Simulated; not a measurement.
# TiSi2: stress in a strained cell, part 2 of 2

TiSi2 is deformed so: zz strain of -2 %. What stress and forces result, by LAPW, PAW and all-electron datasets made for the crystal?

DFT PBEsol; a database cell (COD). «Crystal datasets» are all-electron PAW datasets made for this crystal. Earlier steps stand in the parts before.

## Step 5: Datasets made for this crystal

The input, input.yaml:

```yaml
crystal:
  lattice:
    - [0.0, 4.118, 4.17627]
    - [2.3865, 0.0, 4.17627]
    - [2.3865, 4.118, 0.0]
  atoms:
    - { symbol: Ti, position: [0.75, 0.75, 0.75] }
    - { symbol: Ti, position: [0.5, 0.5, 0.5] }
    - { symbol: Si, position: [0.083, 0.417, 0.083] }
    - { symbol: Si, position: [0.417, 0.083, 0.417] }
    - { symbol: Si, position: [0.167, 0.833, 0.167] }
    - { symbol: Si, position: [0.833, 0.167, 0.833] }
kpoints:
  mp_grid: { grid: [8, 8, 8] }
scf:
  occupations: { method: fermi_dirac, width: 0.08 }
hamiltonian:
  xc: pbesol
  pseudopotentials: { kind: all_electron, datasets: crystal }
output:
  forces: true
  stress: true
  eigenvalues: true
  efg: { contact_densities: true }
```

On the command line:

```console
$ dft run input.yaml --threads 2 --pin off --max-ram 8192MiB --backend cpu --events-out ev --progress --plain --runs-dir out
```

What it wrote:

```text
hamiltonian.pseudopotentials.datasets: crystal makes datasets for this crystal and solves the spheres of its atoms anew in each pass: cutoff 280.0 eV, the density's 1120.0 eV; for an error of 0.50 meV an atom under PBE, 3.0 meV for the cell; an energy difference from a run of another recipe may be off by several times the error for the cell, under r2SCAN by more, where some 0.1 meV an atom stays at smaller errors; Si in spheres of 1.122 Å, 4 of its electrons in bands, 8 on its site; Ti in spheres of 1.376 Å, 4 of its electrons in bands, 8 on its site; only band paths and densities of states list, in semicore columns, the levels of the semicore shells that are solved separately: 2s of Si, 2p of Si, 3s of Ti, 3p of Ti
Engine: dft
Pseudopotentials: kind: all_electron
Pseudopotential: Ti, paw, valence charge 12, recommended cutoff 280 eV (normal), Koelling and Harmon's equation, gaussian nucleus
Pseudopotential: Si, paw, valence charge 12, recommended cutoff 280 eV (normal), Koelling and Harmon's equation, gaussian nucleus
Functional definition: PBEsol
  exchange = pbesol_x
  correlation = pbesol_c
Crystal: 6 atoms, lattice volume = 82.085 Å³
Basis set: ecut = 280 eV, 883 PW (Γ), exchange–correlation on 72×54×54 points (8 copies of the dense FFT grid, shifted against one another)
Bands: 18, of which v1, the nominal top of the filled ones, is band 12 counted from 1 (11 counted from 0)
Symmetry: 8 space group operations
Space group: Fddd (ITA 70), of the structure as read, at distance tolerance 4.3e-5 Å
k-points: 95 of 512
Non-local potential: Ti, projectors of the file, l = 0: 1, l = 1: 1, l = 2: 2
Non-local potential: Si, projectors of the file, l = 0: 1, l = 1: 1
PAW form: soft (Blöchl's): semilocal exchange-correlation on the pseudo side does not see the compensation charge
PAW one-centre angular grid: Ti, 590 points (default); XC on its mesh's 1951 points in the sphere
PAW one-centre angular grid: Si, 110 points (default); XC on its mesh's 1933 points in the sphere
Initial density: superposition of atomic densities (neutral atoms: chi_scale 0, normalization atom)
Initial wavefunctions: pseudopotential atomic-orbital guess
Functional: x = pbesol(κ = 0.804, μ = 0.12345679012345678), c = pbesol(β = 0.046)
iter 1 solved again at ethr=5.55e-3 eV; its pass at ethr=1.00e-1 eV (dr2=1.33e0 eV) is discarded
SCF iter   1: F=—  HF=-77931.359909 eV  |F-HF|=—  |Δ(HF+E_count)|=         —  Δρ=3.96e-2  dr2=1.27e0  ethr=5.55e-3  ⟨swp⟩=3.6  Hψ=11757  notcnv=0
preconditioner: auto → Kerker (q_TF=auto, 2.223 Å⁻¹)  [metal: Δε(μ)=0.019 eV  Ē_g=6.662 eV  σ=0.080 eV  W_gap=0.06  n_scr=16 (ndim 8)  ℏωp=20.1 eV  f_vac=0.000  D(μ)=1.88/eV (n_scr^D=12)]
SCF iter   2: F=—  HF=-77931.189870 eV  |F-HF|=—  |Δ(HF+E_count)|=   1.70e-1  Δρ=2.21e-2  dr2=5.10e-1  ethr=5.31e-3  ⟨swp⟩=2.1  Hψ=3433  notcnv=0  defer=2
iter 3 solved again at ethr=1.98e-4 eV; its pass at ethr=2.12e-3 eV (dr2=4.75e-2 eV) is discarded
SCF iter   3: F=—  HF=-77931.018334 eV  |F-HF|=—  |Δ(HF+E_count)|=   1.72e-1  Δρ=7.66e-3  dr2=4.46e-2  ethr=1.98e-4  ⟨swp⟩=3.9  Hψ=8542  notcnv=0  defer=13
SCF iter   4: F=—  HF=-77931.007311 eV  |F-HF|=—  |Δ(HF+E_count)|=   1.10e-2  Δρ=2.48e-3  dr2=4.68e-3  ethr=1.86e-4  ⟨swp⟩=3.1  Hψ=3771  notcnv=0  defer=7
SCF iter   5: F=—  HF=-77931.006121 eV  |F-HF|=—  |Δ(HF+E_count)|=   1.19e-3  Δρ=1.31e-3  dr2=2.52e-3  ethr=1.95e-5  ⟨swp⟩=3.5  Hψ=3650  notcnv=0  defer=5
SCF iter   6: F=—  HF=-77931.005596 eV  |F-HF|=—  |Δ(HF+E_count)|=   5.25e-4  Δρ=1.58e-4  dr2=2.56e-5  ethr=1.05e-5  ⟨swp⟩=3.2  Hψ=4229  notcnv=0  defer=7
SCF iter   7: F=—  HF=-77931.005616 eV  |F-HF|=—  |Δ(HF+E_count)|=   2.02e-5  Δρ=1.20e-4  dr2=2.23e-5  ethr=1.07e-7  ⟨swp⟩=4.3  Hψ=4986  notcnv=0  defer=4
SCF iter   8: F=—  HF=-77931.005611 eV  |F-HF|=—  |Δ(HF+E_count)|=   4.79e-6  Δρ=3.93e-5  dr2=2.48e-6  ethr=9.29e-8  ⟨swp⟩=2.3  Hψ=2956  notcnv=0  defer=4
SCF iter   9: F=-77931.005611 eV  HF=-77931.005611 eV  |F-HF|=5.93e-8  |Δ(HF+E_count)|=   2.41e-7  Δρ=7.30e-6  dr2=8.00e-8  ethr=1.03e-8  ⟨swp⟩=4.0  Hψ=3944  notcnv=0
SCF 1 converged in 9 iterations: F = -77931.005613 eV  dr2 = 8.00e-8
  Residual-converged pass: ⟨swp⟩=5.2  Hψ=5936  notcnv=0  max |occ|·‖R‖ = 6.7e-6 eV (tolerance 6.7e-6 eV)  dr2=9.70e-8  dr2_onsite=4.46e-8  max |Δocc| = 1.7e-8
SCF converged after 9 iterations
Free energy (F): -77931.005613 eV
Harris-Foulkes:  -77931.005613 eV  (|F-HF|=5.93e-8)
Internal energy: -77930.963393 eV  (E = F + TS)
E sigma→0 (E₀):  -77930.984503 eV
Entropy (-TS):   -0.042220 eV (-7.037 meV/atom)
Past the cutoff: the bands carry plane waves up to 1.75 times it, of which those up to 1.5 times it add -0.000098 eV an atom, each by itself; the spheres take 0.000035 eV an atom off the energy for waves past 1.75 times it
By the cutoff:   a pressure is off by up to 0.005 GPa (1.2 times the spheres' own share and the shells' term, over an atom's volume, and 0.004 GPa: a bound that held against runs at twice the plane waves)
Past the cutoffs: a stress includes 0.0018 GPa for waves and charges beyond them, in addition to the slope of what the spheres take
In the spheres:  the bands' charges fall short by 8.3e-8 e at most (sound up to 1e-3), those of shells solved beside the bands by 2.7e-6 e (sound up to 5e-4)
Fermi energy:    14.230401 eV
--- Per-component energies (eV) ---
  The terms above E_closure are by the made datasets' own strengths, without shells solved beside the bands.
--- Forces (eV/Å), atoms counted from 1 ---
  atom   1  Ti     0.00000000     0.00000000     0.00000000
  atom   2  Ti     0.00000000     0.00000000     0.00000000
  atom   3  Si     0.00000000     0.14871981     0.00000000
  atom   4  Si     0.00000000    -0.14871981     0.00000000
  atom   5  Si     0.00000000    -0.14871981     0.00000000
  atom   6  Si     0.00000000     0.14871981     0.00000000
  max |Σ_I F_I| component: 2.78e-17 eV/Å
--- Stress (GPa, compression-positive) ---
        0.552895       0.000000       0.000000
        0.000000      -1.646556       0.000000
        0.000000       0.000000       7.257372
  P = ⅓ Tr σ = 2.0546 GPa (20.546 kbar)
  It holds what live shells' own plane waves past their cutoff add
--- PAW observables at the nuclei: V_zz in 10²¹ V/m², potentials from the cell's mean, atoms counted from 1 ---
  atom   1  Ti V_zz =    -1.790792   η = 0.8664   by run symmetry: allowed
            electrostatic potential = -2530.689967 V   contact ρ = 56682.888728 e/Å³
  atom   2  Ti V_zz =    -1.790792   η = 0.8664   by run symmetry: allowed
            electrostatic potential = -2530.689967 V   contact ρ = 56682.888728 e/Å³
  atom   3  Si V_zz =    -3.723698   η = 0.1689   by run symmetry: allowed
            electrostatic potential = -1363.533880 V   contact ρ = 12772.336334 e/Å³
  atom   4  Si V_zz =    -3.723698   η = 0.1689   by run symmetry: allowed
            electrostatic potential = -1363.533880 V   contact ρ = 12772.336334 e/Å³
  atom   5  Si V_zz =    -3.723698   η = 0.1689   by run symmetry: allowed
            electrostatic potential = -1363.533880 V   contact ρ = 12772.336334 e/Å³
  atom   6  Si V_zz =    -3.723698   η = 0.1689   by run symmetry: allowed
            electrostatic potential = -1363.533880 V   contact ρ = 12772.336334 e/Å³
--- Band table (eV; the first three rows and the last of 95) ---
  k-point 0: bands = ["1.5504", "7.4869", "8.4244", "8.8482", "9.3629", "10.3664", "10.3957", "11.7710", "12.0298", "12.2045", "12.4445", "12.6619", "13.2771", "16.3672", "17.4246", "17.6960"]
  k-point 1: bands = ["1.7182", "7.2672", "7.7970", "8.6658", "9.6387", "10.4441", "10.7572", "11.5668", "11.9710", "12.1832", "12.7369", "13.0160", "13.2583", "16.1931", "17.3136", "17.4075"]
  k-point 2: bands = ["2.2061", "6.6600", "6.8508", "8.5883", "9.4575", "10.2726", "11.1937", "11.4844", "12.4245", "12.7725", "12.9885", "13.1617", "13.8821", "15.7308", "16.9768", "17.0915"]
  k-point 94: bands = ["3.5691", "3.5691", "9.1816", "9.1816", "9.2446", "9.2446", "11.2556", "11.2556", "12.5695", "12.5695", "13.1672", "13.1672", "15.2365", "15.2365", "17.5317", "17.5317"]
```

Wall time 15 s (2 threads of Arm Neoverse V2, shared host); peak memory 0.97 GiB.

This run gives: pressure 2.05 GPa; no gap; largest force 0.149 eV/Å; Vzz Ti1 -1.79 (η = 0.87), Si3 -3.72 (η = 0.17) (10²¹ V/m²).

## Step 6: Side by side

Stress (GPa, compression positive):

| method | xx | yy | zz | yz | xz | xy |
| --- | --- | --- | --- | --- | --- | --- |
| LAPW | 0.55 | -1.64 | 7.26 | 0.00 | 0.00 | 0.00 |
| PAW | 0.55 | -1.65 | 7.28 | 0.00 | 0.00 | 0.00 |
| crystal datasets | 0.55 | -1.65 | 7.26 | 0.00 | 0.00 | 0.00 |

Forces (eV/Å):

| atom | LAPW x | LAPW y | LAPW z | PAW x | PAW y | PAW z | crystal datasets x | crystal datasets y | crystal datasets z |
| --- | --- | --- | --- | --- | --- | --- | --- | --- | --- |
| Ti1 | 0.000 | 0.000 | 0.000 | 0.000 | 0.000 | 0.000 | 0.000 | 0.000 | 0.000 |
| Ti2 | 0.000 | 0.000 | 0.000 | 0.000 | 0.000 | 0.000 | 0.000 | 0.000 | 0.000 |
| Si3 | 0.000 | 0.149 | 0.000 | 0.000 | 0.149 | 0.000 | 0.000 | 0.149 | 0.000 |
| Si4 | 0.000 | -0.149 | 0.000 | 0.000 | -0.149 | 0.000 | 0.000 | -0.149 | 0.000 |
| Si5 | 0.000 | -0.149 | 0.000 | 0.000 | -0.149 | 0.000 | 0.000 | -0.149 | 0.000 |
| Si6 | 0.000 | 0.149 | 0.000 | 0.000 | 0.149 | 0.000 | 0.000 | 0.149 | 0.000 |

```
          method  pressure (GPa)  largest force (eV/Å)  Vzz Ti1 (10²¹ V/m²)  Vzz Si3 (10²¹ V/m²)  SCF cycles, all passes
            LAPW            2.06                 0.149                    –                    –                       8
             PAW            2.06                 0.149                -1.79                -3.75                       6
crystal datasets            2.05                 0.149                -1.79                -3.72                       9
```

## Step 7: Results

This closing draws on all 2 parts.

| quantity | value |
| --- | --- |
| pressure | LAPW 2.06, PAW 2.06, crystal datasets 2.05 GPa |
| largest shear or deviatoric stress (LAPW) | 5.20 GPa |

**Reading.** The largest part of the stress beyond the pressure is 5.20 GPa in size, in the zz component; the atoms are carried along and not relaxed. No run of the undeformed cell stands beside it, so the pressure holds what the given cell had before the change. PAW: stress within 0.02 GPa of LAPW, forces within 1 meV/Å. Crystal datasets: stress within 0.01 GPa of LAPW, forces within 1 meV/Å.
